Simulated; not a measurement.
# In: stress in a strained cell, part 2 of 2

In is deformed so: zz strain of -3 %. What stress and forces result, by LAPW, PAW and all-electron datasets made for the crystal?

DFT PBE; a Materials Project cell. «Crystal datasets» are all-electron PAW datasets made for this crystal.

### 5 Datasets made for this crystal

The input, input.yaml:

```yaml
crystal:
  lattice:
    - [1.6696368166, 0.9639652655, 7.9612393525]
    - [-1.6696368166, 0.9639652655, 7.9612393525]
    - [0.0, -1.927930531, 7.9612393525]
  atoms:
    - { symbol: In, position: [0.0, 0.0, 0.0] }
    - { symbol: In, position: [0.77801224, 0.77801224, 0.77801224] }
    - { symbol: In, position: [0.22198776, 0.22198776, 0.22198776] }
kpoints:
  mp_grid: { grid: [14, 14, 14] }
scf:
  occupations: { method: fermi_dirac, width: 0.05 }
hamiltonian:
  xc: pbe
  pseudopotentials: { kind: all_electron, datasets: crystal }
output:
  forces: true
  stress: true
  eigenvalues: true
  efg: { contact_densities: true }
```

On the command line:

```sh
$ dft run input.yaml --threads 1 --pin off --max-ram 6144MiB --backend cpu --events-out ev --progress --plain --runs-dir out
```

The log of the run:

```text
basis.fft_grid_basis auto: the FFT boxes are laid along the combinations [[1, 0, -1], [0, 1, -1], [0, 0, 1]] of the cell's own vectors, 3.339, 3.339 and 8.191 Å long. The dense box has 18×18×45 points. Along the cell's own vectors, as sized, it would have 45×45×45, 6.25 times as many. Of the 12 symmetry operations that the crystal satisfies within crystal.symmetry.tolerance (time reversal apart; of a slab, those that keep its plane) the dense box along the cell's own vectors carries 12, and the one as laid loses 8 of those. basis.fft_grid_basis: typed keeps the cell's own vectors: state it where this run's energies or levels are differenced outside the engine with another run's, or held beside a run that keeps those vectors.
hamiltonian.pseudopotentials.datasets: crystal makes datasets for this crystal and solves the spheres of its atoms anew in each pass: cutoff 260.0 eV, the density's 1040.0 eV; for an error of 0.50 meV an atom under PBE, 1.5 meV for the cell; an energy difference from a run of another recipe may be off by several times the error for the cell, under r2SCAN by more, where some 0.1 meV an atom stays at smaller errors; In in spheres of 1.376 Å, 13 of its electrons in bands
band count auto-derived: 25 (N_el = 39.0; filled up to band 20; 24 by the electrons, moments and atoms)
In: output.efg is read without spin–orbit coupling, which moves field gradients at and beside such atoms by some per cent and up to a factor of two; PAW files take it under magnetization.noncollinear and magnetization.spin_orbit
Engine: dft
Pseudopotentials: kind: all_electron
Pseudopotential: In, paw, valence charge 13, recommended cutoff 260 eV (normal), Koelling and Harmon's equation, gaussian nucleus
Functional definition: PBE
  parameter kappa = 0.804
  parameter beta = 0.06672455060314922
  exchange = pbe_x(kappa = kappa, mu = beta*pi^2/3)
  correlation = pbe_c(beta = beta)
Crystal: 3 atoms, lattice volume = 76.880 Å³
Basis set: ecut = 260 eV, 747 PW (Γ), FFT grids on a1−a3, a2−a3, a3, exchange–correlation on 36×36×90 points (8 copies of the dense FFT grid, shifted against one another)
Bands: 25, of which v1, the nominal top of the filled ones, is band 20 counted from 1 (19 counted from 0)
Symmetry: 12 space group operations
Space group: R-3m (ITA 166), of the structure as read, at distance tolerance 4.3e-5 Å
k-points: 288 of 2744
Non-local potential: In, projectors of the file, l = 0: 1, l = 1: 1, l = 2: 2
PAW form: soft (Blöchl's): semilocal exchange-correlation on the pseudo side does not see the compensation charge
PAW one-centre angular grid: In, 590 points (default); XC on its mesh's 1869 points in the sphere
Initial density: superposition of atomic densities (neutral atoms: chi_scale 0, normalization atom)
Initial wavefunctions: pseudopotential atomic-orbital guess
Functional: x = pbe(κ = 0.804, μ = 0.2195149727645171), c = pbe(β = 0.06672455060314922)
iter 1 solved again at ethr=6.69e-4 eV; its pass at ethr=1.00e-1 eV (dr2=2.61e-1 eV) is discarded
SCF iter   1: F=—  HF=-480137.958058 eV  |F-HF|=—  |Δ(HF+E_count)|=         —  Δρ=1.50e-2  dr2=2.49e-1  ethr=6.69e-4  ⟨swp⟩=3.5  Hψ=36424  notcnv=0
preconditioner: auto → Kerker (q_TF=auto, 2.436 Å⁻¹)  [metal: Δε(μ)=0.015 eV  Ē_g=15.337 eV  σ=0.050 eV  W_gap=0.08  n_scr=24 (ndim 8)  ℏωp=26.4 eV  f_vac=0.000  D(μ)=1.57/eV (n_scr^D=4)]
SCF iter   2: F=—  HF=-480137.886268 eV  |F-HF|=—  |Δ(HF+E_count)|=   7.18e-2  Δρ=9.83e-3  dr2=1.08e-1  ethr=6.37e-4  ⟨swp⟩=2.0  Hψ=13621  notcnv=0  defer=6
iter 3 solved again at ethr=1.63e-5 eV; its pass at ethr=2.77e-4 eV (dr2=6.37e-3 eV) is discarded
SCF iter   3: F=—  HF=-480137.849299 eV  |F-HF|=—  |Δ(HF+E_count)|=   3.70e-2  Δρ=2.44e-3  dr2=6.27e-3  ethr=1.63e-5  ⟨swp⟩=2.0  Hψ=27324  notcnv=0  defer=8
SCF iter   4: F=—  HF=-480137.849154 eV  |F-HF|=—  |Δ(HF+E_count)|=   1.46e-4  Δρ=1.27e-3  dr2=1.21e-3  ethr=1.61e-5  ⟨swp⟩=3.0  Hψ=16399  notcnv=0  defer=8
SCF iter   5: F=—  HF=-480137.849966 eV  |F-HF|=—  |Δ(HF+E_count)|=   8.13e-4  Δρ=2.71e-4  dr2=6.56e-5  ethr=3.09e-6  ⟨swp⟩=3.0  Hψ=19846  notcnv=0  defer=7
SCF iter   6: F=—  HF=-480137.849933 eV  |F-HF|=—  |Δ(HF+E_count)|=   3.33e-5  Δρ=1.13e-4  dr2=7.22e-6  ethr=1.68e-7  ⟨swp⟩=3.0  Hψ=17539  notcnv=0  defer=7
SCF iter   7: F=—  HF=-480137.849940 eV  |F-HF|=—  |Δ(HF+E_count)|=   6.68e-6  Δρ=2.60e-5  dr2=4.19e-7  ethr=1.85e-8  ⟨swp⟩=3.0  Hψ=17289  notcnv=0  defer=3
SCF iter   8: F=-480137.849940 eV  HF=-480137.849940 eV  |F-HF|=2.47e-8  |Δ(HF+E_count)|=   4.18e-7  Δρ=9.71e-6  dr2=8.95e-8  ethr=1.07e-9  ⟨swp⟩=3.0  Hψ=14261  notcnv=0  defer=4
SCF 1 converged in 8 iterations: F = -480137.849940 eV  dr2 = 8.95e-8
  Residual-converged pass: ⟨swp⟩=3.0  Hψ=16894  notcnv=0  max |occ|·‖R‖ = 6.4e-6 eV (tolerance 6.5e-6 eV)  dr2=8.92e-8  dr2_onsite=1.02e-8  max |Δocc| = 2.6e-9
SCF converged after 8 iterations
Free energy (F): -480137.849940 eV
Harris-Foulkes:  -480137.849940 eV  (|F-HF|=2.47e-8)
Internal energy: -480137.837237 eV  (E = F + TS)
E sigma→0 (E₀):  -480137.843588 eV
Entropy (-TS):   -0.012703 eV (-4.234 meV/atom)
Past the cutoff: the bands carry plane waves up to 1.75 times it, of which those up to 1.5 times it add -0.000256 eV an atom, each by itself; the spheres take 0.000474 eV an atom off the energy for waves past 1.75 times it
By the cutoff:   a pressure is off by up to 0.008 GPa (1.2 times the spheres' own share and the shells' term, over an atom's volume, and 0.004 GPa: a bound that held against runs at twice the plane waves)
Past the cutoffs: a stress includes 0.0004 GPa for waves and charges beyond them, in addition to the slope of what the spheres take
In the spheres:  the bands' charges fall short by 2.9e-6 e at most (sound up to 1e-3)
Fermi energy:    13.917705 eV
--- Per-component energies (eV) ---
  The terms above E_closure are by the made datasets' own strengths, without shells solved beside the bands.
--- Forces (eV/Å), atoms counted from 1 ---
  atom   1  In     0.00000000     0.00000000     0.00000000
  atom   2  In    -0.00000000     0.00000000    -0.02722271
  atom   3  In     0.00000000    -0.00000000     0.02722271
  max |Σ_I F_I| component: 1.43e-29 eV/Å
--- Stress (GPa, compression-positive) ---
        2.845158      -0.000000       0.000000
       -0.000000       2.845158      -0.000000
        0.000000      -0.000000       3.816151
  P = ⅓ Tr σ = 3.1688 GPa (31.688 kbar)
--- PAW observables at the nuclei: V_zz in 10²¹ V/m², potentials from the cell's mean, atoms counted from 1 ---
  atom   1  In V_zz =    -0.741016   η = 0.0000   by run symmetry: allowed
            electrostatic potential = -7940.694988 V   contact ρ = 1133021.939690 e/Å³
  atom   2  In V_zz =    -1.523127   η = 0.0000   by run symmetry: allowed
            electrostatic potential = -7940.699651 V   contact ρ = 1133020.301392 e/Å³
  atom   3  In V_zz =    -1.523127   η = 0.0000   by run symmetry: allowed
            electrostatic potential = -7940.699651 V   contact ρ = 1133020.301392 e/Å³
--- Band table (eV; the first three rows and the last of 288) ---
  k-point 0: bands = ["-0.7964", "-0.7942", "-0.7540", "-0.7540", "-0.7305", "-0.7209", "-0.7209", "-0.7109", "-0.7109", "-0.6186", "-0.6186", "-0.4682", "-0.4682", "-0.4534", "-0.4534", "4.2151", "6.8339", "6.8596", "14.8090", "14.8306", "22.5085", "22.5085", "22.6026", "22.6026"]
  k-point 1: bands = ["-0.7941", "-0.7926", "-0.7563", "-0.7425", "-0.7401", "-0.7088", "-0.7073", "-0.7035", "-0.6997", "-0.6233", "-0.6209", "-0.4817", "-0.4668", "-0.4591", "-0.4528", "4.3157", "6.8221", "7.0771", "14.6674", "15.1567", "21.0731", "21.7333", "21.8564", "22.2937"]
  k-point 2: bands = ["-0.8118", "-0.7961", "-0.7528", "-0.7344", "-0.7179", "-0.7002", "-0.6857", "-0.6738", "-0.6656", "-0.6278", "-0.6170", "-0.5073", "-0.4780", "-0.4637", "-0.4510", "4.6194", "7.0041", "7.5112", "14.7020", "15.6633", "18.8918", "19.8629", "20.9202", "21.4470"]
  k-point 287: bands = ["-0.8274", "-0.7541", "-0.7541", "-0.7494", "-0.7419", "-0.7232", "-0.7232", "-0.7133", "-0.7133", "-0.5761", "-0.5761", "-0.5461", "-0.5461", "-0.4132", "-0.4132", "4.8495", "4.8728", "9.8780", "10.5358", "20.4289", "20.4803", "22.0587", "22.0587", "23.5284"]
```

Wall time 67 s (1 thread of Arm Neoverse V2, shared host); peak memory 1.3 GiB.

Read from it: pressure 3.17 GPa; no gap; largest force 0.027 eV/Å; Vzz In1 -0.74 (η = 0.00), In2 -1.52 (η = 0.00) (10²¹ V/m²).

### 6 Stress and forces compared

Stress (GPa, compression positive):

```csv
method,xx,yy,zz,yz,xz,xy
LAPW,2.85,2.85,3.82,0.00,0.00,0.00
PAW,2.85,2.85,3.82,0.00,0.00,0.00
crystal datasets,2.85,2.85,3.82,0.00,0.00,0.00
```

Forces (eV/Å):

```csv
atom,LAPW x,LAPW y,LAPW z,PAW x,PAW y,PAW z,crystal datasets x,crystal datasets y,crystal datasets z
In1,0.000,0.000,0.000,0.000,0.000,0.000,0.000,0.000,0.000
In2,0.000,0.000,-0.027,0.000,0.000,-0.027,0.000,0.000,-0.027
In3,0.000,0.000,0.027,0.000,0.000,0.027,0.000,0.000,0.027
```

```
          method  pressure (GPa)  largest force (eV/Å)  Vzz In1 (10²¹ V/m²)  Vzz In2 (10²¹ V/m²)  SCF cycles, all passes
            LAPW            3.17                 0.027                    –                    –                       9
             PAW            3.17                 0.027                -0.74                -1.52                       7
crystal datasets            3.17                 0.027                -0.74                -1.52                       8
```

### 7 Summary of results

This closing draws on all 2 parts.

```
                                 quantity                                           value
                                 pressure  LAPW 3.17, PAW 3.17, crystal datasets 3.17 GPa
largest shear or deviatoric stress (LAPW)                                        0.65 GPa
```

In words: The largest part of the stress beyond the pressure is 0.65 GPa in size, in the zz component; the atoms are carried along and not relaxed. No run of the undeformed cell stands beside it, so the pressure holds what the given cell had before the change. PAW: stress within 0.01 GPa of LAPW, forces within 1 meV/Å. Crystal datasets: stress within 0.01 GPa of LAPW, forces within 1 meV/Å.
